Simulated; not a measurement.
# CdPbS2 under changes of volume

One of the cells (24.251 Å³/atom); the others are scaled copies at fixed shape and fractional positions:

```xyz
4
Lattice="4.0916 0.0000 0.0000 0.0000 4.0916 0.0000 0.0000 0.0000 5.7944" Properties=species:S:1:pos:R:3 pbc="T T T"
Pb    2.0458    2.0458    2.8972
Cd    0.0000    0.0000    0.0000
S     2.0458    2.0458    0.0000
S     0.0000    0.0000    2.8972
```

The cell comes from a database or a generator and needn't be the stable form of this composition.

* Program: an electronic-structure code
* Functional: LDA
* Potentials or basis: built-in PAW
* Cutoff: 420 eV (not typed: the program's choice for these potentials)
* k mesh: 7 × 7 × 5
* Occupations: fermi-dirac, width 0.05 eV
* Spin: no spin polarisation

| volume (Å³/atom) | energy over the lowest point (meV/atom) | pressure (GPa) |
| --- | --- | --- |
| 22.796 | 0.00 | -2.3 |
| 23.281 | 8.93 | -3.6 |
| 23.766 | 21.41 | -4.7 |
| 24.251 | 37.02 | -5.6 |
| 24.736 | ? | ? |
| 25.221 | 76.29 | -7.3 |
| 25.706 | 99.31 | -7.9 |

Q: What does the run at 24.736 Å³/atom give?

A: Energy over the lowest point 55.43 meV/atom; pressure -6.5 GPa.

Worked out: A Birch-Murnaghan fit of order 3 (a polynomial in V^(-2/3)) to the other rows has no minimum within the range. It gives 55.43 meV/atom at 24.736 Å³/atom, against the run's 55.43, and -dE/dV = -6.5 GPa, against -6.5.

Energies are extrapolated to zero smearing.

Caveats: the PAW data sets come from PBE, with cores solved anew for the run's functional, which leaves a small shift of forces and pressure.

Run times: 7 timed runs behind this (LDA single point; inputs of 4 atoms) took 2.7 to 2.8 s of wall time each (median 2.8 s), on 2 threads of Arm Neoverse V1. Launch command: `dft run input.yaml --threads 2 --pin off --max-ram 5632MiB --backend cpu --events-out ev --progress --plain --runs-dir out`. The hosts were shared with other jobs. The program was a development build.
